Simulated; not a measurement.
# Al₂H₄Br₂: one molecule under many settings

Aim: run Al₂H₄Br₂ under a spread of inputs, and see what each costs and gives.

Computed with an electronic-structure code, Gaussian basis. Level: the settings change from run to run.

## (1) The relaxed structure

The structure was relaxed beforehand with PBE0-D4 in a triple-zeta def2 set.

SMILES `[AlH2-]1[Br+][AlH2-][Br+]1`, 8 atoms, charge 0, spin multiplicity 1.

Atoms are counted from 1 here; the program's logs count them from 0.

Bond lengths: Al1–Br2 2.464 Å, Al1–Br4 2.464 Å, Al1–H5 1.574 Å, Al1–H6 1.574 Å, Br2–Al3 2.464 Å, Al3–Br4 2.464 Å, Al3–H7 1.574 Å, Al3–H8 1.574 Å. Angles: Br2–Al1–Br4 93.3°, Br2–Al1–H5 107.7°, Br2–Al1–H6 107.7°, Br4–Al1–H5 107.7°, Br4–Al1–H6 107.7°, H5–Al1–H6 127.4°, Al1–Br2–Al3 86.7°, Br2–Al3–Br4 93.3°, Br2–Al3–H7 107.7°, Br2–Al3–H8 107.7°, Br4–Al3–H7 107.7°, Br4–Al3–H8 107.7°, H7–Al3–H8 127.4°, Al1–Br4–Al3 86.7°.

## (2) wB97/aug-cc-pVTZ

This run has atoms shaken by 0.15 Å.

File in.yaml:

```yaml
crystal:
  periodic: [false, false, false]
  atoms:
    - {symbol: Al, position_ang: [-0.742943, 1.600450, -0.463392]}
    - {symbol: Br, position_ang: [1.336250, 0.662981, 0.898115]}
    - {symbol: Al, position_ang: [0.644638, -1.456698, 0.301676]}
    - {symbol: Br, position_ang: [-1.298686, -1.058569, -0.713675]}
    - {symbol: H, position_ang: [-0.042552, 2.306784, -1.487676]}
    - {symbol: H, position_ang: [-1.591197, 1.819299, 0.854836]}
    - {symbol: H, position_ang: [1.852029, -2.322681, -0.502155]}
    - {symbol: H, position_ang: [0.564316, -2.208268, 1.658004]}
basis:
  gaussian: {orbitals: aug-cc-pVTZ}
hamiltonian: {xc: {name: wB97}}
```

The run is started by

```
$ dft run in.yaml --threads 4 --pin off --events-out ev --progress --plain --max-ram 10444MiB
```

The program printed:

```text
Functional definition: wB97
  name "wB97"
  cite "Chai & Head-Gordon, J. Chem. Phys. 128, 084106 (2008) doi:10.1063/1.2834918"
  cite "Becke, J. Chem. Phys. 107, 8554 (1997) doi:10.1063/1.475007"
  parameter omega = 0.4/bohr
  parameter cx1 = 1.13116
  parameter cx2 = -2.74915
  parameter cx3 = 12.0900
  parameter cx4 = -5.71642
  parameter css1 = -2.55352
  parameter css2 = 11.8926
  parameter css3 = -26.9452
  parameter css4 = 17.0927
  parameter cos1 = 3.99051
  parameter cos2 = -17.0066
  parameter cos3 = 1.07292
  parameter cos4 = 8.88211
  # The coefficients of nought are those of the uniform gas.
  exchange = spin_sum(e_x_unif_sr(omega)*poly(b97_u_x, 1, cx1, cx2, cx3, cx4)) + exact_x_lr(omega)
  correlation = spin_sum(e_c_pw_same_spin*poly(b97_u_same, 1, css1, css2, css3, css4))
      + integral(e_c_pw_opposite_spin*poly(b97_u_opposite, 1, cos1, cos2, cos3, cos4))
1838 factors; their error is unknown
770 factors; integrals over basis functions are off by at most 3.3e-5 eV
mean field evaluation 1: about -153363.8971 eV, gradient 1.6e1 eV
mean field evaluation 2: about -153364.8463 eV, gradient 5.2e0 eV
mean field evaluation 4: about -153364.9365 eV, gradient 4.7e-1 eV
mean field evaluation 8: about -153364.9372 eV, gradient 3.4e-2 eV
mean field evaluation 16: about -153364.9154 eV, gradient 3.0e-5 eV
mean field -153364.91538104 eV, -5636.0566857798 hartree, gradient 3.0e-5 eV, S^2 0.000000; 0 other end points of the search recorded, 0 dependent functions left out
reference -153364.91536198 eV, -5636.0566850795 hartree; 50, 50 occupied and 260, 260 virtual orbitals, 1838 factors
Total energy: -153364.91536198 eV, -5636.0566850795 hartree
```

Wall time 17 s (4 threads of Arm Neoverse V2, shared host); peak memory 1.2 GiB.

## (3) B97M-V/def2-SVP

This run has a grid of angular degree 11.

File in.yaml:

```yaml
crystal:
  periodic: [false, false, false]
  atoms:
    - {symbol: Al, position_ang: [-0.756826, 1.488660, -0.271106]}
    - {symbol: Br, position_ang: [1.346385, 0.836403, 0.833900]}
    - {symbol: Al, position_ang: [0.756758, -1.488683, 0.271076]}
    - {symbol: Br, position_ang: [-1.345568, -0.836285, -0.835494]}
    - {symbol: H, position_ang: [-0.384859, 2.226574, -1.610209]}
    - {symbol: H, position_ang: [-1.752481, 1.976771, 0.845534]}
    - {symbol: H, position_ang: [1.752785, -1.978144, -0.844475]}
    - {symbol: H, position_ang: [0.383805, -2.225275, 1.610784]}
basis:
  gaussian: {orbitals: def2-SVP, final_grid: {core_spheres: 5, valence_spheres: 4, degree: 11}}
hamiltonian: {xc: {name: B97M-V}}
output: {forces: true}
```

Same command.

The program printed:

```text
Functional definition: B97M-V
  name "B97M-V"
  cite "Mardirossian & Head-Gordon, J. Chem. Phys. 142, 074111 (2015) doi:10.1063/1.4907719"
  cite "Becke, J. Chem. Phys. 107, 8554 (1997) doi:10.1063/1.475007"
  cite "Vydrov & Van Voorhis, J. Chem. Phys. 133, 244103 (2010) doi:10.1063/1.3521275"
  # Of w^i u^j: cxij and so on, Table III.
  parameter cx00 = 1.000
  parameter cx01 = 1.308
  parameter cx02 = 1.901
  parameter cx10 = 0.416
  parameter cx11 = 3.070
  parameter css00 = 1.000
  parameter css02 = -1.855
  parameter css10 = -5.668
  parameter css32 = -20.497
  parameter css42 = -20.364
  parameter cos00 = 1.000
  parameter cos01 = 1.573
  parameter cos03 = -6.298
  parameter cos10 = 2.535
  parameter cos32 = -6.427
  parameter b = 6.0
  parameter c = 0.01
  gx(w, u) = cx00 + cx01*u + cx02*u^2 + (cx10 + cx11*u)*w
  gss(w, u) = css00 + css02*u^2 + css10*w + (css32*w^3 + css42*w^4)*u^2
  gos(w, u) = cos00 + cos01*u + cos03*u^3 + cos10*w + cos32*w^3*u^2
  exchange = spin_sum(e_x_unif_s*gx(b97_w, b97_u_x))
  correlation = spin_sum(e_c_pw_mod_same_spin*gss(b97_w, b97_u_same))
      + integral(e_c_pw_mod_opposite_spin*gos(b97_w_opposite, b97_u_opposite)) + vv10(b, c)
1308 factors; their error is unknown
mean field evaluation 1: about -153305.5895 eV, gradient 1.3e1 eV
mean field evaluation 2: about -153306.2031 eV, gradient 7.4e0 eV
mean field evaluation 4: about -153306.4677 eV, gradient 5.2e-1 eV
mean field evaluation 8: about -153306.3062 eV, gradient 3.5e-2 eV
mean field evaluation 16: about -153306.3062 eV, gradient 1.7e-5 eV
mean field -153306.30622628 eV, -5633.9028390693 hartree, gradient 1.7e-5 eV, S^2 0.000000; 0 other end points of the search recorded, 0 dependent functions left out
the calculation of the forces begins
reference -153306.30627955 eV, -5633.9028410269 hartree; 50, 50 occupied and 70, 70 virtual orbitals, 1308 factors
Total energy: -153306.30627955 eV, -5633.9028410269 hartree
Atom 0 at    -0.756826     1.488660    -0.271106 Å, force    -0.083274     0.161456    -0.027380 eV/Å
Atom 1 at     1.346385     0.836403     0.833900 Å, force     0.017982     0.010705     0.009887 eV/Å
Atom 2 at     0.756758    -1.488683     0.271076 Å, force     0.081502    -0.161792     0.031664 eV/Å
Atom 3 at    -1.345568    -0.836285    -0.835494 Å, force    -0.017044    -0.010424    -0.011720 eV/Å
Atom 4 at    -0.384859     2.226574    -1.610209 Å, force    -0.024882    -0.041347     0.081262 eV/Å
Atom 5 at    -1.752481     1.976771     0.845534 Å, force     0.059763    -0.026502    -0.070171 eV/Å
Atom 6 at     1.752785    -1.978144    -0.844475 Å, force    -0.059130     0.026048     0.069081 eV/Å
Atom 7 at     0.383805    -2.225275     1.610784 Å, force     0.025083     0.041856    -0.082622 eV/Å
Dipole moment:     0.000012    -0.000007    -0.000253 e Å
```

Run time: 3 s. Hardware: 4 threads of Arm Neoverse V2, shared host.

Largest force 0.184 eV/Å, dipole 0.00 D.

## (4) r2SCAN/STO-3G

Set apart from the defaults: atoms shaken by 0.15 Å.

File in.yaml:

```yaml
crystal:
  periodic: [false, false, false]
  atoms:
    - {symbol: Al, position_ang: [-1.017624, 1.434581, -0.486283]}
    - {symbol: Br, position_ang: [1.506327, 0.726501, 0.902136]}
    - {symbol: Al, position_ang: [0.851639, -1.580962, 0.344069]}
    - {symbol: Br, position_ang: [-1.419329, -0.928401, -0.901715]}
    - {symbol: H, position_ang: [-0.378285, 2.092916, -1.642658]}
    - {symbol: H, position_ang: [-1.353349, 1.999735, 0.830717]}
    - {symbol: H, position_ang: [1.677510, -2.016134, -0.771658]}
    - {symbol: H, position_ang: [0.581693, -2.432157, 1.820349]}
basis:
  gaussian: {orbitals: STO-3G}
hamiltonian: {xc: {name: r2SCAN}}
```

Launched as before.

The program printed:

```text
Functional definition: r2SCAN
  name "r2SCAN"
  cite "Furness, Kaplan, Ning, Perdew & Sun, J. Phys. Chem. Lett. 11, 8208 (2020) doi:10.1021/acs.jpclett.0c02405"
  cite "Furness, Kaplan, Ning, Perdew & Sun, J. Phys. Chem. Lett. 11, 9248 (2020) doi:10.1021/acs.jpclett.0c03077"
  parent r2scan
  parameter k0 = 0.174
  parameter k1 = 0.065
  parameter a1 = 4.9479
  exchange = r2scan_x(k0 = k0, k1 = k1, a1 = a1)
  correlation = r2scan_c
602 factors; integrals over basis functions are off by at most 3.1e-5 eV
mean field evaluation 1: about -151663.4124 eV, gradient 3.2e1 eV
mean field evaluation 2: about -151663.7992 eV, gradient 2.9e1 eV
mean field evaluation 4: about -151667.1641 eV, gradient 4.1e-1 eV
mean field evaluation 8: about -151667.1323 eV, gradient 2.2e-2 eV
mean field -151667.13233849 eV, -5573.6643097649 hartree, gradient 6.9e-5 eV, S^2 0.000000; 0 other end points of the search recorded, 0 dependent functions left out
reference -151667.13234513 eV, -5573.6643100089 hartree; 50, 50 occupied and 8, 8 virtual orbitals, 602 factors
Total energy: -151667.13234513 eV, -5573.6643100089 hartree
```

It took 1.1 s on 4 threads of Arm Neoverse V2, shared host.

## (5) RPBE/def2-TZVP

Set apart from the defaults: charge -1, multiplicity 2, atoms shaken by 0.08 Å, a point charge of 1.00 e beside it, D3(BJ) with three-body dispersion.

File in.yaml:

```yaml
crystal:
  periodic: [false, false, false]
  atoms:
    - {symbol: Al, position_ang: [-0.821734, 1.487577, -0.258615]}
    - {symbol: Br, position_ang: [1.423039, 0.795451, 0.752886]}
    - {symbol: Al, position_ang: [0.670468, -1.501892, 0.291626]}
    - {symbol: Br, position_ang: [-1.353700, -1.008914, -0.843237]}
    - {symbol: H, position_ang: [-0.511783, 2.204135, -1.720919]}
    - {symbol: H, position_ang: [-1.811519, 1.924808, 0.772327]}
    - {symbol: H, position_ang: [1.757070, -1.803999, -0.919939]}
    - {symbol: H, position_ang: [0.446984, -2.154924, 1.574159]}
basis:
  gaussian: {orbitals: def2-TZVP, point_charges: [{charge: 1.00, position_ang: [5.013, -0.914, -0.291]}]}
total_charge: -1
magnetization: {spin_polarized: true, initial_magnetization: 1}
hamiltonian: {xc: {name: RPBE}, dispersion: d3bjatm}
output: {forces: true}
```

Launched as before.

The program printed:

```text
Functional definition: RPBE
  name "RPBE"
  cite "Hammer, Hansen & Nørskov, Phys. Rev. B 59, 7413 (1999) doi:10.1103/PhysRevB.59.7413"
  cite "Perdew, Burke & Ernzerhof, Phys. Rev. Lett. 77, 3865 (1996) doi:10.1103/PhysRevLett.77.3865"
  parameter kappa = 0.804
  parameter beta = 0.06672455060314922
  exchange = rpbe_x(kappa = kappa, mu = beta*pi^2/3)
  correlation = pbe_c(beta = beta)
1446 factors; their error is unknown
mean field evaluation 1: about -153343.4425 eV, gradient 2.8e1 eV
mean field evaluation 2: about -153336.3657 eV, gradient 4.3e1 eV
mean field evaluation 4: about -153348.4313 eV, gradient 5.3e0 eV
mean field evaluation 8: about -153348.6559 eV, gradient 2.5e-1 eV
mean field evaluation 16: about -153348.6048 eV, gradient 1.9e-3 eV
mean field evaluation 32: about -153348.4692 eV, gradient 1.1e0 eV
mean field -153348.60478448 eV, -5635.4572824121 hartree, gradient 3.2e-5 eV, S^2 0.754285; 4 other end points of the search recorded, 0 dependent functions left out
the calculation of the forces begins
reference -153348.60483620 eV, -5635.4572843128 hartree; 51, 50 occupied and 143, 144 virtual orbitals, 1446 factors
Total energy: -153350.50830379 eV, -5635.5272354565 hartree
Atom 0 at    -0.821734     1.487577    -0.258615 Å, force     1.003843    -0.154005    -1.825780 eV/Å
Atom 1 at     1.423039     0.795451     0.752886 Å, force    -0.155121     0.078861    -0.034282 eV/Å
Atom 2 at     0.670468    -1.501892     0.291626 Å, force     2.225526     0.603824    -2.070154 eV/Å
Atom 3 at    -1.353700    -1.008914    -0.843237 Å, force    -0.389149     1.013870     0.002480 eV/Å
Atom 4 at    -0.511783     2.204135    -1.720919 Å, force    -0.170666    -0.384259     0.539196 eV/Å
Atom 5 at    -1.811519     1.924808     0.772327 Å, force    -1.052664     0.261431     1.028275 eV/Å
Atom 6 at     1.757070    -1.803999    -0.919939 Å, force    -0.184082    -0.254251     0.301684 eV/Å
Atom 7 at     0.446984    -2.154924     1.574159 Å, force    -0.312488    -1.138929     1.912272 eV/Å
Dipole moment:    -1.085756     0.265580    -0.059560 e Å
```

It took 8.5 s on 4 threads of Arm Neoverse V2, shared host.

Largest force 3.099 eV/Å, ⟨S²⟩ 0.754.

(Part 1 of 2 ends here.)
